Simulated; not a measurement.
# BePd: stress in a strained cell

BePd is deformed so: equal xy, yz and zx engineering shear strains of +1 %. What stress and forces result, by LAPW, PAW and all-electron datasets made for the crystal?

Program: an electronic-structure code. Level of theory: DFT LDA, scalar-relativistic. These are calculated values, not measurements.

### 1 Starting point

It takes space group Pm-3m (No. 221, cubic). The conventional cell has a = 2.813 Å, b = 2.813 Å, c = 2.813 Å, α = 90.00°, β = 90.00°, γ = 90.00°. Be (site symmetry m-3m) is surrounded by 8 Pd at 2.44 Å. Pd (site symmetry m-3m) is surrounded by 8 Be at 2.44 Å.

As a file:

```cif
data_structure
_symmetry_space_group_name_H-M 'P 1'
_symmetry_Int_Tables_number 1
_cell_length_a 2.8130
_cell_length_b 2.8130
_cell_length_c 2.8130
_cell_angle_alpha 90.000
_cell_angle_beta 90.000
_cell_angle_gamma 90.000
_cell_volume 22.26
loop_
_atom_site_label
_atom_site_type_symbol
_atom_site_fract_x
_atom_site_fract_y
_atom_site_fract_z
_atom_site_occupancy
Be1 Be 0.00000 0.00000 0.00000 1
Pd1 Pd 0.50000 0.50000 0.50000 1
```

Atoms are numbered in the order of the input: Be1, Pd2.

### 2 The deformed structure

Space group Pm-3m before, R-3m after.

### 3 LAPW, all electrons

Input file input.yaml:

```yaml
crystal:
  lattice:
    - [2.813, 0.014065, 0.014065]
    - [0.014065, 2.813, 0.014065]
    - [0.014065, 0.014065, 2.813]
  atoms:
    - { symbol: Be, position: [0.0, 0.0, 0.0] }
    - { symbol: Pd, position: [0.5, 0.5, 0.5] }
kpoints:
  mp_grid: { grid: [12, 12, 12] }
  band_path:
    path:
      - [0.0, 0.0, 0.0]
      - [0.5, 0.5, 0.5]
      - [0.5098274679, 0.4901725321, 0.5]
      - [0.5, -0.4901725321, 0.4901725321]
      - [0.5, 0.0, 0.0]
      - [0.0, 0.0, 0.0]
      - [0.4950862661, -0.4950862661, 0.0]
      - [0.5049137339, 0.0, 0.4950862661]
      - [0.5, 0.0, 0.5]
    npoints: 5
scf:
  occupations: { method: fermi_dirac, width: 0.08 }
hamiltonian:
  xc: lda
  pseudopotentials: { kind: all_electron, lapw: { basis_error: 0.001 } }
output:
  forces: true
  stress: true
  eigenvalues: true
```

Started as:

```
$ dft run input.yaml --threads 1 --pin off --max-ram 3072MiB --backend cpu --events-out ev --progress --plain --runs-dir out
```

Output:

```text
LAPW: plane waves up to 8.158 Å⁻¹, error target 1.0e-3 eV per atom; small_component_spin mean_spin; Be in spheres of 1.022 Å, 4 of its electrons in bands, Dirac shells []; Pd in spheres of 1.407 Å, 28 of its electrons in bands, Dirac shells []
Engine: dft
Pseudopotentials: kind: all_electron
Pseudopotential: Be, LAPW, valence charge 4, Koelling and Harmon's equation, gaussian nucleus
Pseudopotential: Pd, LAPW, valence charge 28, Koelling and Harmon's equation, gaussian nucleus
Functional definition: SPW92
  exchange = slater_x
  correlation = pw_c
Crystal: 2 atoms, lattice volume = 22.258 Å³
Basis set: ecut = 253.58734771384948 eV, 203 PW (Γ), exchange–correlation at level 2
Bands: 20, of which v1, the nominal top of the filled ones, is band 16 counted from 1 (15 counted from 0)
Symmetry: 12 space group operations
Space group: R-3m (ITA 166), of the structure as read, at distance tolerance 2.8e-5 Å
k-points: 189 of 1728
Non-local potential: Be, projectors of the file, none
Non-local potential: Pd, projectors of the file, none
Initial density: superposition of atomic densities (chi_scale 0.1, normalization cell, long waves kept (reshape's long-wave potential 0.00 eV rms))
Initial wavefunctions: plane waves of lowest kinetic energy (no species holds an atomic orbital)
Functional: x = slater, c = lda
iter 1 solved again at ethr=8.65e-3 eV; its pass at ethr=1.00e-1 eV (dr2=2.77e0 eV) is discarded
SCF iter   1: F=—  HF=-137580.431609 eV  |F-HF|=—  |Δ(HF+E_count)|=         —  Δρ=9.59e-2  dr2=2.77e0  ethr=8.65e-3  ⟨swp⟩=2.0  Hψ=24089  notcnv=0
preconditioner: auto → none  [metal: Δε(μ)=0.028 eV  Ē_g=9.613 eV  σ=0.080 eV  W_gap=0.09  n_scr=6 (ndim 8)  ℏωp=27.3 eV  f_vac=0.000  D(μ)=0.76/eV (n_scr^D=6)  sad-step TF]
SCF iter   2: F=—  HF=-137579.227082 eV  |F-HF|=—  |Δ(HF+E_count)|=    1.20e0  Δρ=3.75e-2  dr2=3.50e-1  ethr=8.65e-3  ⟨swp⟩=3.0  Hψ=10898  notcnv=0
iter 3 solved again at ethr=2.07e-5 eV; its pass at ethr=1.09e-3 eV (dr2=6.63e-3 eV) is discarded
SCF iter   3: F=—  HF=-137577.239841 eV  |F-HF|=—  |Δ(HF+E_count)|=    1.99e0  Δρ=5.78e-3  dr2=6.67e-3  ethr=2.07e-5  ⟨swp⟩=2.0  Hψ=18967  notcnv=0
SCF iter   4: F=—  HF=-137577.222502 eV  |F-HF|=—  |Δ(HF+E_count)|=         —  Δρ=2.62e-3  dr2=1.32e-3  ethr=2.07e-5  ⟨swp⟩=2.0  Hψ=10471  notcnv=0
the basis was enlarged: its passes take 109.8 KiB over the memory plan, 1 of 1 planned eigensolver slots
SCF iter   5: F=—  HF=-137577.221677 eV  |F-HF|=—  |Δ(HF+E_count)|=   8.24e-4  Δρ=7.80e-4  dr2=2.01e-4  ethr=4.13e-6  ⟨swp⟩=2.0  Hψ=10478  notcnv=0
SCF iter   6: F=—  HF=-137577.221542 eV  |F-HF|=—  |Δ(HF+E_count)|=   1.35e-4  Δρ=2.33e-4  dr2=1.85e-5  ethr=6.30e-7  ⟨swp⟩=2.0  Hψ=10470  notcnv=0
SCF iter   7: F=—  HF=-137577.221533 eV  |F-HF|=—  |Δ(HF+E_count)|=   8.87e-6  Δρ=2.18e-5  dr2=1.56e-7  ethr=5.79e-8  ⟨swp⟩=2.0  Hψ=10474  notcnv=0
SCF iter   8: F=-137577.221533 eV  HF=-137577.221533 eV  |F-HF|=1.14e-9  |Δ(HF+E_count)|=   1.15e-7  Δρ=1.29e-6  dr2=3.98e-10  ethr=4.88e-10  ⟨swp⟩=2.3  Hψ=10559  notcnv=0
SCF 1 converged in 8 iterations: F = -137577.221533 eV  dr2 = 3.98e-10
NSCF: frozen V_eff on 41 k-points
SCF converged after 8 iterations
Free energy (F): -137577.221533 eV
Harris-Foulkes:  -137577.221533 eV  (|F-HF|=1.14e-9)
Internal energy: -137577.204096 eV  (E = F + TS)
E sigma→0 (E₀):  -137577.212814 eV
Entropy (-TS):   -0.017437 eV (-8.719 meV/atom)
Fermi energy:    17.927919 eV
--- Per-component energies (eV) ---
  E_band       = -3410.023944
  E_kinetic    = 143514.920793
  E_xc         = -3867.351663
  E_electrostatic = -277224.773226  (all electrons and nuclei)
  E_smearing   = -0.017437  (= −TS)
  E_closure    = 0.000000  (closes the sum)
  E_atoms      = -137566.673508  (free atoms, spherical and without spin; not in F)
  Σ components = -137577.221533   (vs F -137577.221533, Δ=0.00e0)
  Basis errors (estimates in eV, not in F): energy 1.7e-4 per atom: plane waves 1.2e-4 (9.2e-5 summed), levels above the bands 1.6e-39, relativity 3.1e-9, radial functions 4.3e-5, core shells 2.8e-8; eigenvalues (radial functions only) 4.4e-6; not estimated: angular momenta, meshes, grids; target (lapw.basis_error) 1.0e-3; muffin-tin radii Be 1.022 Å, Pd 1.407 Å
--- Forces (eV/Å), atoms counted from 1 ---
  atom   1  Be     0.00000000     0.00000000    -0.00000000
  atom   2  Pd    -0.00000000     0.00000000     0.00000000
  max |Σ_I F_I| component: 4.34e-30 eV/Å
--- Stress (GPa, compression-positive) ---
       -7.956757      -0.622952      -0.622952
       -0.622952      -7.956757      -0.622952
       -0.622952      -0.622952      -7.956757
  P = ⅓ Tr σ = -7.9568 GPa (-79.568 kbar)
--- Band table (eV; the first three rows and the last of 189) ---
  k-point 0: bands = ["-307.9173", "-307.9173", "-307.9040", "-307.9040", "-307.8978", "-81.1660", "-67.2848", "-33.0027", "-33.0027", "-32.9854", "8.2802", "12.3213", "12.3213", "15.5905", "15.5905", "15.6377", "23.1911", "23.1911", "23.2763", "32.3207"]
  k-point 1: bands = ["-307.9173", "-307.9173", "-307.9040", "-307.9040", "-307.8978", "-81.1660", "-67.2838", "-33.0122", "-33.0017", "-32.9872", "8.4136", "12.3515", "12.3913", "15.4547", "15.4865", "15.6196", "22.7228", "23.4498", "23.5003", "32.0898"]
  k-point 2: bands = ["-307.9173", "-307.9173", "-307.9040", "-307.9040", "-307.8978", "-81.1659", "-67.2813", "-33.0437", "-32.9988", "-32.9862", "8.7956", "12.4353", "12.5864", "15.1144", "15.1588", "15.6425", "21.5673", "24.1587", "24.1852", "31.4917"]
  k-point 188: bands = ["-307.9173", "-307.9173", "-307.9040", "-307.9040", "-307.8978", "-81.1647", "-67.2431", "-33.1431", "-33.1431", "-33.1318", "11.5205", "11.5393", "11.5393", "16.7206", "16.7206", "22.6720", "23.3561", "23.5916", "23.5916", "24.5288"]
```

Run time: 26 s. Hardware: 1 thread of Arm Neoverse V1, shared host; peak memory 0.48 GiB.

This run gives: pressure -7.96 GPa; no gap.

### 4 PAW on the default files

Input file input.yaml:

```yaml
crystal:
  lattice:
    - [2.813, 0.014065, 0.014065]
    - [0.014065, 2.813, 0.014065]
    - [0.014065, 0.014065, 2.813]
  atoms:
    - { symbol: Be, position: [0.0, 0.0, 0.0] }
    - { symbol: Pd, position: [0.5, 0.5, 0.5] }
kpoints:
  mp_grid: { grid: [12, 12, 12] }
scf:
  occupations: { method: fermi_dirac, width: 0.08 }
hamiltonian:
  xc: lda
  pseudopotentials: { kind: paw }
output:
  forces: true
  stress: true
  eigenvalues: true
  efg: { contact_densities: true }
  write_density: true
  write_potential: true
  elf: true
  volumetric_format: npy
```

Started as:

```
$ dft run input.yaml --threads 1 --pin off --max-ram 3072MiB --backend cpu --events-out ev --progress --plain --runs-dir out
```

Output:

```text
Pd: output.efg is read without spin–orbit coupling, which moves field gradients at and beside such atoms by some per cent and up to a factor of two; PAW files take it under magnetization.noncollinear and magnetization.spin_orbit
[... 1 set-up line as earlier in the session ...]
Pseudopotentials: kind: paw
Pseudopotential: Be, paw, valence charge 2, recommended cutoff 420 eV (normal)
Pseudopotential: Pd, paw, valence charge 18, recommended cutoff 420 eV (normal)
[... 3 set-up lines as earlier in the session ...]
Crystal: 2 atoms, lattice volume = 22.258 Å³
Basis set: ecut = 420 eV, 449 PW (Γ)
Bands: 14, of which v1, the nominal top of the filled ones, is band 10 counted from 1 (9 counted from 0)
[... 2 set-up lines as earlier in the session ...]
k-points: 189 of 1728
Non-local potential: Be, projectors of the file, l = 0: 2, l = 1: 2, l = 2: 1
Non-local potential: Pd, projectors of the file, l = 0: 2, l = 1: 2, l = 2: 2, l = 3: 1
PAW form: soft (Blöchl's): semilocal exchange-correlation on the pseudo side does not see the compensation charge
PAW frozen core: Be, regenerated for the run's functional, and the local potential with it (the file was generated under x = pbe(κ = 0.804, μ = 0.2195149727645171), c = pbe(β = 0.06672455060314922))
PAW frozen core: Pd, regenerated for the run's functional, and the local potential with it (the file was generated under x = pbe(κ = 0.804, μ = 0.2195149727645171), c = pbe(β = 0.06672455060314922))
PAW one-centre angular grid: Be, 110 points (default); XC on 64 Gauss nodes
PAW one-centre angular grid: Pd, 590 points (default); XC on 64 Gauss nodes
Initial density: superposition of atomic densities (neutral atoms: chi_scale 0, normalization atom), corrected by the library's trained network
Initial wavefunctions: pseudopotential atomic-orbital guess
[... 1 set-up line as earlier in the session ...]
SCF iter   1: F=—  HF=-6934.071840 eV  |F-HF|=—  |Δ(HF+E_count)|=         —  Δρ=9.46e-3  dr2=1.72e-2  ethr=1.77e-3  ⟨swp⟩=5.1  Hψ=15138  notcnv=0
preconditioner: auto → none  [metal: Δε(μ)=0.007 eV  Ē_g=10.742 eV  σ=0.080 eV  W_gap=0.02  n_scr=6 (ndim 8)  ℏωp=27.3 eV  f_vac=0.000  D(μ)=0.88/eV (n_scr^D=6)  sad-step TF]
SCF iter   2: F=—  HF=-6934.068924 eV  |F-HF|=—  |Δ(HF+E_count)|=   2.92e-3  Δρ=5.00e-3  dr2=4.97e-3  ethr=8.61e-5  ⟨swp⟩=1.0  Hψ=4158  notcnv=0
SCF iter   3: F=—  HF=-6934.067820 eV  |F-HF|=—  |Δ(HF+E_count)|=   1.10e-3  Δρ=2.36e-4  dr2=5.18e-6  ethr=2.48e-5  ⟨swp⟩=2.5  Hψ=3667  notcnv=0
SCF iter   4: F=—  HF=-6934.067821 eV  |F-HF|=—  |Δ(HF+E_count)|=   7.30e-7  Δρ=4.71e-5  dr2=1.83e-7  ethr=2.59e-8  ⟨swp⟩=2.2  Hψ=4236  notcnv=0
iter 5 did not close the SCF: its close was put off for the readings that it lacked (scf_convergence_deferred on its scf_iter line)
SCF iter   5: F=-6934.067821 eV  HF=-6934.067821 eV  |F-HF|=1.68e-9  |Δ(HF+E_count)|=   8.90e-8  Δρ=5.19e-6  dr2=1.49e-9  ethr=9.15e-10  ⟨swp⟩=2.2  Hψ=4407  notcnv=0
SCF iter   6: F=-6934.067821 eV  HF=-6934.067821 eV  |F-HF|=1.55e-11  |Δ(HF+E_count)|=   2.03e-9  Δρ=5.26e-7  dr2=1.65e-11  ethr=7.47e-12  ⟨swp⟩=4.5  Hψ=12922  notcnv=0
SCF 1 converged in 6 iterations: F = -6934.067821 eV  dr2 = 1.65e-11
SCF converged after 6 iterations
Free energy (F): -6934.067821 eV
Harris-Foulkes:  -6934.067821 eV  (|F-HF|=1.55e-11)
Internal energy: -6934.050387 eV  (E = F + TS)
E sigma→0 (E₀):  -6934.059104 eV
Entropy (-TS):   -0.017434 eV (-8.717 meV/atom)
Fermi energy:    16.627227 eV
--- Per-component energies (eV) ---
  E_band       = -194.754624
  E_kinetic    = 534.168481
  E_local      = -2210.260359  (includes V_loc(G=0)·N_el)
  E_nonlocal   = 225.861329
  E_hartree    = 910.922617
  E_xc         = -188.292234
  E_vxc        = -233.531071  (∫ρ·V_xc dr)
  E_paw        = -3677.363471  (= ΣΔE_a)
  E_vpaw       = -332.838435  (= ΣTr[D̂ρ^β])
  E_aug_tail   = 0.000203  (compensation charges beyond the density's cutoff)
  E_ewald      = -2529.797974
  E_core_change = 0.711021  (= ΣΔE_core)
  E_smearing   = -0.017434  (= −TS)
  E_closure    = -0.000000  (closes the sum)
  Σ components = -6934.067821   (vs F -6934.067821, Δ=0.00e0)
--- Forces (eV/Å), atoms counted from 1 ---
  atom   1  Be    -0.00000000     0.00000000    -0.00000000
  atom   2  Pd     0.00000000    -0.00000000     0.00000000
  max |Σ_I F_I| component: 4.98e-29 eV/Å
--- Stress (GPa, compression-positive) ---
       -7.916872      -0.623696      -0.623696
       -0.623696      -7.916872      -0.623696
       -0.623696      -0.623696      -7.916872
  P = ⅓ Tr σ = -7.9169 GPa (-79.169 kbar)
--- PAW observables at the nuclei: V_zz in 10²¹ V/m², potentials from the cell's mean, atoms counted from 1 ---
  atom   1  Be V_zz =    +0.015164   η = 0.0000   by run symmetry: allowed
            electrostatic potential = -251.394996 V   contact ρ = 232.444668 e/Å³
  atom   2  Pd V_zz =    -0.502145   η = 0.0000   by run symmetry: allowed
            electrostatic potential = -7251.139892 V   contact ρ = 862110.906970 e/Å³
--- Band table (eV; the first three rows and the last of 189) ---
  k-point 0: bands = ["-68.6177", "-34.3220", "-34.3220", "-34.3041", "6.9819", "11.0283", "11.0283", "14.2904", "14.2904", "14.3379", "21.8917", "21.8917", "21.9768", "31.0180"]
  k-point 1: bands = ["-68.6167", "-34.3314", "-34.3210", "-34.3059", "7.1154", "11.0584", "11.0980", "14.1548", "14.1867", "14.3196", "21.4229", "22.1502", "22.2007", "30.7876"]
  k-point 2: bands = ["-68.6142", "-34.3628", "-34.3181", "-34.3050", "7.4979", "11.1420", "11.2923", "13.8150", "13.8596", "14.3424", "20.2670", "22.8587", "22.8854", "30.1912"]
  k-point 188: bands = ["-68.5760", "-34.4620", "-34.4620", "-34.4500", "10.2280", "10.2466", "10.2466", "15.4190", "15.4190", "21.3718", "22.0591", "22.2946", "22.2946", "23.2283"]
```

Run time: 5.2 s. Hardware: 1 thread of Arm Neoverse V1, shared host; peak memory 0.36 GiB.

Result: pressure -7.92 GPa; no gap; Vzz Be1 0.02 (η = 0.00), Pd2 -0.50 (η = 0.00) (10²¹ V/m²).

The fields are shown in the conventional cell of this run's space group, carried over from its grid by interpolation.

Density in a lattice plane of the grid's cell (edges 3.96 and 4.92 Å, at 0.000 of the third edge), which holds Be and Pd.

Ten even steps from '0' (0.04 e/Å³) to '9' (13.52 e/Å³):
```
00000000000000000000
00000000000000000000
00000000000000000000
00000000000000000000
00000000000000000000
00000000000000000000
21100000000000000011
65310000000000000135
98631000000000001368
99741000000000001479
98631000000000001368
65310000000000000135
21100000000000000011
00000000000000000000
00000000000000000000
00000000000000000000
00000000000000000000
00000000000000000000
00000000000000000000
00000000000000000000
```
Columns run along the first of these edges and rows up along the second, over one cell in 20 and 20 even steps from the bottom left corner. Atoms in the plane (fractional): Be at (0.00, 0.00), Pd at (1.00, 0.50).

ELF in the same plane.

Values, 12 rows by 10 columns:
```
0.04 0.16 0.40 0.33 0.24 0.23 0.24 0.33 0.40 0.16
0.39 0.40 0.37 0.29 0.24 0.25 0.24 0.29 0.37 0.40
0.30 0.29 0.29 0.29 0.29 0.29 0.29 0.29 0.29 0.29
0.44 0.36 0.24 0.30 0.34 0.35 0.34 0.30 0.24 0.36
0.48 0.52 0.36 0.26 0.34 0.37 0.34 0.26 0.36 0.52
0.23 0.47 0.44 0.24 0.33 0.37 0.33 0.24 0.44 0.47
0.48 0.52 0.36 0.26 0.34 0.37 0.34 0.26 0.36 0.52
0.44 0.36 0.24 0.30 0.34 0.35 0.34 0.30 0.24 0.36
0.30 0.29 0.29 0.29 0.29 0.29 0.29 0.29 0.29 0.29
0.39 0.40 0.37 0.29 0.24 0.25 0.24 0.29 0.37 0.40
0.04 0.16 0.40 0.33 0.24 0.23 0.24 0.33 0.40 0.16
0.00 0.04 0.38 0.36 0.27 0.25 0.27 0.36 0.38 0.04
```
Columns run along the first of these edges and rows up along the second, over one cell in 10 and 12 even steps from the bottom left corner. Atoms in the plane (fractional): Be at (0.00, 0.00), Pd at (1.00, 0.50).

Both are smooth fields of the valence electrons: close to the nuclei they are not physical.

(Continued in part 2 of 2.)
